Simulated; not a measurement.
**Ru on BAs (110)**

The task, for BAs: compare the adsorption sites of Ru.

Program: an electronic-structure code. Level of theory: DFT r2SCAN, scalar-relativistic, plane waves, PAW. These are calculated values, not measurements.

4 further runs of the same task are left out: 4 set aside as unsound or not needed.

### 1 The system as given

Symmetry: Pm, No. 6, monoclinic system. The conventional cell has a = 4.784 Å, b = 3.383 Å, c = 23.765 Å, α = 90.00°, β = 90.00°, γ = 90.00°. Around B (site symmetry m) lie 3 As at 2.07 Å. As (site symmetry m) is surrounded by 3 B at 2.07 Å. Around B (site symmetry m) lie 4 As at 2.07 Å. Around As (site symmetry m) lie 4 B at 2.07 to 2.09 Å. B (site symmetry m) has 4 As at 2.06 to 2.10 Å in its first shell of neighbours. As (site symmetry m) has 4 B at 2.06 to 2.08 Å in its first shell of neighbours. Around B (site symmetry m) lie 4 As at 2.06 to 2.15 Å. Around As (site symmetry m) lie 4 B at 2.01 to 2.10 Å. Only part of the 10 independent sites is listed.

Coordinates:

```cif
data_structure
_symmetry_space_group_name_H-M 'Pm'
_symmetry_Int_Tables_number 6
_cell_length_a 4.7838
_cell_length_b 3.3827
_cell_length_c 23.7654
_cell_angle_alpha 90.000
_cell_angle_beta 90.000
_cell_angle_gamma 90.000
_cell_volume 384.58
loop_
_atom_site_label
_atom_site_type_symbol
_atom_site_symmetry_multiplicity
_atom_site_Wyckoff_symbol
_atom_site_fract_x
_atom_site_fract_y
_atom_site_fract_z
_atom_site_occupancy
B1 B 1 b 0.50000 0.50000 0.35766 1
As1 As 1 a 0.25000 0.00000 0.35766 1
B2 B 1 a 0.00000 0.00000 0.42883 1
As2 As 1 b 0.75000 0.50000 0.42883 1
B3 B 1 b 0.49345 0.50000 0.49986 1
As3 As 1 a 0.24603 0.00000 0.50047 1
B4 B 1 a 0.99964 0.00000 0.57268 1
As4 As 1 b 0.75323 0.50000 0.57123 1
B5 B 1 b 0.43815 0.50000 0.62698 1
As5 As 1 a 0.23089 0.00000 0.65021 1
```

Miller indices refer to the conventional cell of the relaxed bulk, F-43m (No. 216): a = 4.784 Å, b = 4.784 Å, c = 4.784 Å, α = 90.00°, β = 90.00°, γ = 90.00°.

It is a (110) slab, 6.8 Å thick as cut, with 17 Å of vacuum; its outer planes are BAs (top) and BAs (bottom). An earlier relaxation, lower half held, gave -25102.5481 eV, gap on the mesh 0.24 eV (a mesh can miss band crossings, so it may be none), dipole along +c 0.020 e·Å per cell.

### 2 Ru put at a top (As) site

With the adsorbate the run is spin-polarised.

File input.yaml:

```yaml
crystal:
  lattice:
    - [3.3826817416, 0.0, 0.0]
    - [0.0, 4.7838343962, 0.0]
    - [0.0, 0.0, 25.7653634832]
  atoms:
    - { symbol: B, position: [0.5, 0.5, 0.3299002556] }
    - { symbol: As, position: [0.0, 0.25, 0.3299002556] }
    - { symbol: B, position: [0.0, 0.0, 0.3955442305] }
    - { symbol: As, position: [0.5, 0.75, 0.3955442305] }
    - { symbol: B, position: [0.5, 0.4934532857, 0.4610548072] }
    - { symbol: As, position: [0.0, 0.2460315951, 0.4616252429] }
    - { symbol: B, position: [0.0, -0.0003564294, 0.5282244797] }
    - { symbol: As, position: [0.5, 0.7532313041, 0.5268935078] }
    - { symbol: B, position: [0.5, 0.4381531602, 0.5783102239] }
    - { symbol: As, position: [0.0, 0.2308913903, 0.5997350336] }
    - { symbol: Ru, position: [0.0, 0.2308913903, 0.7029744077], spin: 4.0 }
basis:
  ecutwfc: 500
kpoints:
  mp_grid: { grid: [8, 6, 1] }
hamiltonian:
  xc: r2scan
scf:
  occupations: { method: gaussian, width: 0.05 }
output:
  forces: true
  eigenvalues: true
  populations: true
  write_density: true
  write_potential: true
  elf: true
  volumetric_format: npy
magnetization:
  spin_polarized: true
relax:
  adjacent_minimum: "off"
  f_tol: 0.03
  max_steps: 70
  constraints: [{ sites: [0, 1, 2, 3] }]
efield:
  axis: 3
  dipole_correction: true
  ramp_width: 0.04
```

Started as:

```sh
$ dft run input.yaml --threads 4 --pin off --max-ram 10240MiB --backend cpu --events-out ev --progress --plain --runs-dir out
```

What it wrote:

```text
Warning: RAYON_NUM_THREADS=4 ignored (pool sized by the plan → 4); use --threads N
Engine: dft, x86_64-unknown-linux-gnu
Pseudopotentials: kind: paw
Pseudopotential: B, paw, valence charge 3, recommended cutoff 500 eV (meta_gga), B.paw
Pseudopotential: As, paw, valence charge 15, recommended cutoff 500 eV (meta_gga), As.paw
Pseudopotential: Ru, paw, valence charge 16, recommended cutoff 500 eV (meta_gga), Ru.paw
Functional definition: r2SCAN
  parameter k0 = 0.174
  parameter k1 = 0.065
  parameter a1 = 4.9479
  exchange = r2scan_x(k0 = k0, k1 = k1, a1 = a1)
  correlation = r2scan_c
Crystal: 11 atoms, lattice volume = 416.940 Å³
Basis set: ecut = 500 eV, 10605 PW (Γ), exchange–correlation on 100×144×768 points (64 copies of the dense FFT grid, shifted against one another)
Bands: 66, of which v1, the nominal top of the filled ones, is band 53 counted from 1 (52 counted from 0)
Symmetry: 2 space group operations
k-points: 20 of 48 (time reversal used)
Non-local potential: B, projectors of the file, l = 0: 2, l = 1: 2, l = 2: 1
Non-local potential: As, projectors of the file, l = 0: 2, l = 1: 2, l = 2: 3, l = 3: 1
Non-local potential: Ru, projectors of the file, l = 0: 3, l = 1: 2, l = 2: 2, l = 3: 1
PAW form: soft (Blöchl's): semilocal exchange-correlation on the pseudo side does not see the compensation charge
PAW frozen core: B, regenerated for the run's functional (the file was generated under x = pbe(κ = 0.804, μ = 0.2195149727645171), c = pbe(β = 0.06672455060314922))
PAW frozen core: As, regenerated for the run's functional (the file was generated under x = pbe(κ = 0.804, μ = 0.2195149727645171), c = pbe(β = 0.06672455060314922))
PAW frozen core: Ru, regenerated for the run's functional (the file was generated under x = pbe(κ = 0.804, μ = 0.2195149727645171), c = pbe(β = 0.06672455060314922))
PAW one-centre angular grid: B, 302 points (default); XC on 160 Gauss nodes
PAW one-centre angular grid: As, 590 points (default); XC on 160 Gauss nodes
PAW one-centre angular grid: Ru, 590 points (default); XC on 160 Gauss nodes
Initial density: superposition of atomic densities (neutral atoms: chi_scale 0, normalization atom)
Starting moments: Σ|m| = 4 μB on 1 of 11 sites
Initial wavefunctions: pseudopotential atomic-orbital guess
Functional: x = r2scan, c = r2scan; τ floored in thin density (d = 2e-4 eV/Å³)
SCF iter   1: F=—  HF=-30989.689884 eV  |F-HF|=—  |Δ(HF+E_count)|=         —  Δρ=2.46e-2 (↑2.07e-2 ↓2.46e-2)  dr2=5.56e1  dr2_τ=2.50e-1  dr2_m=1.43e-1  M=3.603 μB ∫|m|=3.774 μB  β_m=1.00  ethr=3.10e-3  p=-0.000 e·Å  D=-5.09e-7 V/Å  ΔV_dip=0.00 eV  dr2_dipole=3.04e1  V_vac-E_F(+/−)=6.03/6.03 eV  ⟨swp⟩=7.1  Hψ=10525  notcnv=0  defer=12
Mixer restart at iter 1: flushing history
efield: sawtooth ramp at fractional position 0.9964 (placed from the atoms, in the widest stretch of the axis that holds none; the zero of the levels goes with the place), width 0.0400; the density the first Hamiltonian is built on has a dipole p = -0.000 e·Å; the dipole correction subtracts the counter field D = -5.09e-7 V/Å, which shifts the + side's vacuum level by +0.00 eV against the − side's; the planar-averaged density in the ramp window peaks in size at 2.2e-6 e/Å³
preconditioner: auto → LDOS  [metal: Δε(μ)=0.017 eV  Ē_g=9.296 eV  σ=0.050 eV  W_gap=0.19  n_scr=64 (ndim 8)  ℏωp=12.6 eV  f_vac=0.519  D(μ)=8.71/eV (n_scr^D=46)]
spin=Collinear: LDOS preconditioning applied to the charge; magnetization (m = ρ↑ − ρ↓) channel mixes plain (no charge-response kernel on spin).
SCF iter   2: F=—  HF=-30988.776024 eV  |F-HF|=—  |Δ(HF+E_count)|=   9.14e-1  Δρ=1.47e-2 (↑1.47e-2 ↓1.46e-2)  dr2=2.55e1  dr2_τ=8.79e-3  dr2_m=3.04e-2  M=3.459 μB ∫|m|=3.753 μB  β_m=1.00  ethr=3.10e-3  p=0.041 e·Å  D=1.80e-2 V/Å  ΔV_dip=-0.46 eV  dr2_dipole=1.38e1  V_vac-E_F(+/−)=5.35/5.81 eV  ⟨swp⟩=3.0  Hψ=4048  notcnv=0  defer=207  κ⁻¹=1.0e0(r=1)
[... 65 lines left out ...]
SCF converged after 2 iterations
Stability not checked: this state was not tested for a lower state beside it, because the mixer in use, unlike msr1, does not test its closes by its own steps (another_mixer; see scf.mixing.algorithm and scf.lower_state_search)
Magnetization: 0.4911 μB (53.2456 up, 52.7544 down)
Absolute magnetization: 0.5905 μB (∫|ρ↑−ρ↓|, with the PAW one-centre terms)
Spin contamination: 0.0088 ħ² per cell (⟨S²⟩ above its minimum at these occupations)
Per-site moments (μB) at R_I (Å): [(0.0022005630246541546, 0.8544776861332339), (0.0029257664177864307, 0.8544776861332339), (0.0013942230019641057, 0.8544776861332339), (0.0021100407447977, 0.8544776861332339), (0.0029562755284922907, 0.8428596949691655), (0.0012718115261809333, 0.8458005127013051), (-0.00627104569582209, 0.8525447750701178), (0.004366367681677511, 0.8428596949691655), (-0.01967508482504132, 0.8260125191421318), (0.03559485188542566, 0.8693812488527508), (0.23410489665852272, 0.8260125191421318)]
Free energy (F): -30991.854344 eV
Harris-Foulkes:  -30991.854344 eV  (|F-HF|=2.19e-8)
Internal energy: -30991.853345 eV  (E = F + TS)
E sigma→0 (E₀):  -30991.853844 eV
Entropy (-TS):   -0.000999 eV (-0.091 meV/atom)
Fermi energy:    1.277404 eV
Dipole field:    D = 0.041056 V/Å  (p = 0.094600 e·Å, saw-weighted, corrected)
Work function:   Φ+ = 4.2137 eV   Φ− = 5.2715 eV
Levels:          The Fermi level and band energies are counted from a zero that moves with the ramp; work functions are not
--- Per-component energies (eV) ---
  E_band       = -2358.348718
  E_kinetic    = 1261.247509
  E_local      = -114835.560904  (includes V_loc(G=0)·N_el)
  E_nonlocal   = -2940.342057
  E_hartree    = 57070.957645
  E_xc         = -705.112025
  E_vxc        = -885.503245  (∫ρ·V_xc dr)
  E_paw        = -13124.539870  (= ΣΔE_a)
  E_vpaw       = 846.305203  (= ΣTr[D̂ρ^β])
  E_aug_tail   = 0.000054  (compensation charges beyond the density's cutoff)
  E_vtau       = 50.595224  (kinetic-family band-sum trace: ∫τ·v_τ [+ j·A + Jᵃ·Aᵃ] dr)
  E_efield     = 0.001942  (sawtooth field / dipole correction)
  E_vefield    = 3.000661  (∫n·V_field dr)
  E_ewald      = 42289.184566
  E_core_change = -7.690205  (= ΣΔE_core)
  E_smearing   = -0.000999  (= −TS)
  E_closure    = -0.000000  (closes the sum)
  Σ components = -30991.854344   (vs F -30991.854344, Δ=0.00e0)
--- Forces (eV/Å), atoms counted from 1 ---
  atom   1  B      0.00000000    -1.55595016     2.59008080
  atom   2  As     0.00000000     0.72981071    -1.86632189
  atom   3  B      0.00000000     0.02699298     0.70165709
  atom   4  As     0.00000000     0.83584746    -1.39600395
  atom   5  B      0.00000000    -0.00233673     0.01011456
  atom   6  As     0.00000000    -0.00238324    -0.01528683
  atom   7  B      0.00000000    -0.00102782    -0.00212522
  atom   8  As     0.00000000    -0.02099008    -0.00316948
  atom   9  B      0.00000000     0.01393393    -0.01790398
  atom  10  As     0.00000000    -0.00112422     0.00286043
  atom  11  Ru     0.00000000    -0.02277044    -0.00393486
  max |Σ_I F_I| component: 3.33e-5 eV/Å
--- Band table (eV; the first three rows and the last of 40) ---
[... 4 lines left out ...]
--- Relaxed structure (30 steps of the walk, 27 accepted, 0 SCFs on fresh bases) ---
  F+E_penalty+E_count = -30991.85434359 eV   max|allowed force component| = 2.277e-2 eV/Å
  atoms:
    - { symbol: B, position: [0.5, 0.5, 0.3299002556] }
    - { symbol: As, position: [0.0, 0.25, 0.3299002556] }
    - { symbol: B, position: [0.0, 0.0, 0.3955442304999999] }
    - { symbol: As, position: [0.5, 0.75, 0.3955442304999999] }
    - { symbol: B, position: [0.5, 0.49196332751558053, 0.4601578663899411] }
    - { symbol: As, position: [0.0, 0.24989687672747468, 0.46214950743437677] }
    - { symbol: B, position: [0.0, -0.0011834989648391297, 0.5274278294521313] }
    - { symbol: As, position: [0.5, 0.7509195965494374, 0.5232246368603353] }
    - { symbol: B, position: [0.5, 0.5878995410202195, 0.596559894565374] }
    - { symbol: As, position: [0.0, 0.0933787229930503, 0.6073207640922618] }
    - { symbol: Ru, position: [0.0, -0.42989710766788997, 0.6380348379533854] }
--- Löwdin populations: 11 sites ---
  site symbol       q [e]    m [muB]
     0      B      3.2476     0.0024
     1     As     14.7414     0.0116
     2      B      3.5281     0.0014
     3     As     14.3571     0.0044
     4      B      3.5814     0.0044
     5     As     14.3704     0.0028
     6      B      3.5453    -0.0126
     7     As     14.3741     0.0109
     8      B      3.3151    -0.0420
     9     As     14.8037     0.1412
    10     Ru     15.8234     0.3608
  spilling = 0.002947 (of n_electrons = 106.000000)
```

Run time: 36 min. Hardware: 4 threads of Intel Xeon Platinum 8375C at 2.90GHz (Ice Lake), shared host; peak memory 2.7 GiB.

Relaxation path:

| step | energy from step 1 (eV/cell) | largest force component (eV/Å) |
| --- | --- | --- |
| 1 | 0.0000 | 0.8659 |
| 2 | -0.2263 | 0.9194 |
| 3 | -0.3418 | 0.9398 |
| 4 | -0.4138 | 0.1889 |
| 5 | -0.4478 | 0.1744 |
| 6 | -0.4939 | 0.2595 |
| 7 | -0.5644 | 0.3683 |
| 8 | -0.6663 | 0.4372 |
| 9 | -0.8042 | 0.5606 |
| 10 | -0.9802 | 0.7003 |
| 11 | -1.1983 | 0.8395 |
| 12 | -1.4518 | 0.9493 |
| 13 | -1.6426 | 0.8536 |
| 14 | -1.9512 | 0.9881 |
| 15 | -2.2985 | 1.1573 |
| 16 | -2.7532 | 1.0251 |
| 17 | -2.9827 | 0.8992 |
| 18 | -3.0783 | 0.2190 |
| 19 | -3.0911 | 0.1413 |
| 20 | -3.0972 | 0.1194 |
| 21 | -3.0994 | 0.0830 |
| 22 | -3.1000 | 0.0636 |
| 23 | -3.1132 | 0.0767 |
| 24 | -3.1468 | 0.3558 |
| 25 | -3.2658 | 0.5521 |
| 26 | -3.2215 | 0.9777 |
| 27 | -3.3068 | 0.2287 |
| 28 | -3.3005 | 0.4063 |
| 29 | -3.3049 | 0.2811 |
| 30 | -3.3108 | 0.0228 |

Step 1 is the start. Steps 26, 28, 29 were tried and not accepted.

A dipole layer in the vacuum cancels the field that periodic copies would set up if the slab's two faces differ.

Atoms 1, 2, 3, 4, counted from 1, stay fixed.

From the log: work function 4.21 eV (top face), 5.27 eV (bottom face); dipole along +c 0.095 e·Å per cell.

Plane-averaged electrostatic potential energy of an electron across the slab, counted from the Fermi level:

(z (Å), V (eV)): (2.68, 5.27), (2.95, 5.27), (3.49, 5.27), (3.76, 5.27), (4.29, 5.27), (4.56, 5.27), (5.10, 5.27), (5.37, 5.26), (5.90, 5.24), (6.17, 5.21), (6.71, 5.00), (6.98, 4.69), (7.51, 2.64), (7.78, 0.02), (8.32, -4.17), (8.59, -4.52), (9.13, -2.61), (9.39, -2.21), (9.93, -4.69), (10.20, -5.16), (10.74, -3.37), (11.00, -2.39), (11.54, -4.83), (11.81, -5.42), (12.35, -3.96), (12.61, -3.23), (13.15, -3.83), (13.42, -4.82), (13.96, -3.87), (14.22, -1.12), (14.76, -0.65), (15.03, -4.20), (15.57, -6.34), (15.83, -7.72), (16.37, -11.77), (16.64, -9.12), (17.18, -0.30), (17.45, 2.18), (17.98, 3.70), (18.25, 3.95), (18.79, 4.14), (19.06, 4.18), (19.59, 4.20), (19.86, 4.21), (20.40, 4.21), (20.67, 4.21), (21.20, 4.21), (21.47, 4.21), (22.01, 4.21), (22.28, 4.21)

By site:

```tsv
atom	moment in the atom's sphere (μB)	Löwdin electrons
B1	0.00	3.25
As2	0.00	14.74
B3	0.00	3.53
As4	0.00	14.36
B5	0.00	3.58
As6	0.00	14.37
B7	-0.01	3.55
As8	0.00	14.37
B9	-0.02	3.32
As10	0.04	14.80
Ru11	0.23	15.82
```

The Löwdin counts miss 0.31 of the 106 electrons, which the atomic orbitals do not span, so they are no charges.

Density in a lattice plane of the grid's cell (edges 4.78 and 25.77 Å, at 0.000 of the third edge), which holds As and B and Ru.

Ten even steps from ' ' (0.00 e/Å³) to '@' (10.71 e/Å³):
```
            
            
            
            
            
            
      **++  
**@@        
            
            
  ++++      
            
  ::::      
            
            
            
            
            
            
            
```
Columns run along the first of these edges and rows up along the second, over one cell in 6 and 20 even steps from the bottom left corner. Atoms in the plane (fractional): As at (0.25, 0.33), B at (0.00, 0.40), As at (0.25, 0.46), B at (1.00, 0.53), As at (0.09, 0.61), Ru at (0.57, 0.64).

ELF in the same plane.

Ten even steps from ' ' (0.00) to '@' (0.90):
```
            
            
            
            
            
    ..--::  
%%##::####..
--::++----==
##%%      --
**@@++..  ==
**==--==    
  ##..  ..**
##++++==  ..
@@%%**--  ..
####--      
            
            
            
            
            
```
Columns run along the first of these edges and rows up along the second, over one cell in 6 and 20 even steps from the bottom left corner. Atoms in the plane (fractional): As at (0.25, 0.33), B at (0.00, 0.40), As at (0.25, 0.46), B at (1.00, 0.53), As at (0.09, 0.61), Ru at (0.57, 0.64).

Both are smooth fields of the valence electrons: close to the nuclei they are not physical.

Spin density (up less down) in a lattice plane of the grid's cell (edges 4.78 and 25.77 Å, at 0.000 of the third edge), which holds As and B and Ru.

Ten even steps from '0' (-0.01 e/Å³) to '9' (0.19 e/Å³):
```
000000
000000
000000
000000
000000
000000
001971
000110
000000
000000
000000
000000
000000
000000
000000
000000
000000
000000
000000
000000
```
Columns run along the first of these edges and rows up along the second, over one cell in 6 and 20 even steps from the bottom left corner. Atoms in the plane (fractional): As at (0.25, 0.33), B at (0.00, 0.40), As at (0.25, 0.46), B at (1.00, 0.53), As at (0.09, 0.61), Ru at (0.57, 0.64).

The highest ELF values outside the cores: 0.92 on the B–As line, 0.8 Å from B; 0.92 beside As, off the lines to its neighbours, 1.4 Å from As; 0.80 on the B–Ru line, 0.6 Å from B.

### 3 A further run, with the input changed

File input.yaml:

```yaml
crystal:
  lattice:
    - [3.3826817416, 0.0, 0.0]
    - [0.0, 4.7838343962, 0.0]
    - [0.0, 0.0, 25.7653634832]
  atoms:
    - { symbol: B, position: [0.5, 0.5, 0.3299002556] }
    - { symbol: As, position: [0.0, 0.25, 0.3299002556] }
    - { symbol: B, position: [0.0, 0.0, 0.3955442305] }
    - { symbol: As, position: [0.5, 0.75, 0.3955442305] }
    - { symbol: B, position: [0.5, 0.4919633275, 0.4601578664] }
    - { symbol: As, position: [0.0, 0.2498968767, 0.4621495074] }
    - { symbol: B, position: [0.0, -0.001183499, 0.5274278295] }
    - { symbol: As, position: [0.5, 0.7509195965, 0.5232246369] }
    - { symbol: B, position: [0.5, 0.587899541, 0.5965598946] }
    - { symbol: As, position: [0.0, 0.093378723, 0.6073207641] }
    - { symbol: Ru, position: [0.0, -0.4298971077, 0.638034838], spin: 4.0 }
basis:
  ecutwfc: 500
kpoints:
  mp_grid: { grid: [8, 6, 1] }
hamiltonian:
  xc: r2scan
scf:
  occupations: { method: gaussian, width: 0.05 }
  max_iter: 60
output:
  forces: true
  eigenvalues: true
magnetization:
  spin_polarized: true
efield:
  axis: 3
  dipole_correction: true
  ramp_width: 0.04
total_charge: -6
```

Started as:

```sh
$ dft run input.yaml --threads 4 --pin off --max-ram 10240MiB --backend cpu --events-out ev --progress --plain --runs-dir out
```

What it wrote:

```text
Error: efield: with total_charge ≠ 0 without external_charges — the saw-weighted dipole of a charged cell depends on the ramp position (the isolated-slab reference a dipole correction restores does not exist for a charged slab), so the field energy is ill-defined under the jellium convention; neutralise the cell or drop the efield: block, which crystal.periodic lets a charged slab do
```

Run time: 0.03 s. Hardware: 4 threads of Intel Xeon Platinum 8375C at 2.90GHz (Ice Lake), shared host; peak memory 0.039 GiB.

### 4 Reading the log

The program refused the input before any cycle. The line that matters: «efield: with total_charge ≠ 0 without external_charges — the saw-weighted dipole of a charged cell depends on the ramp position (the isolated-slab reference a dipole correction restores does not exist for a charged slab) ...»

In the input, total_charge is -6. 

What to do: delete total_charge (the default then holds).

[end of part 1 of 2]
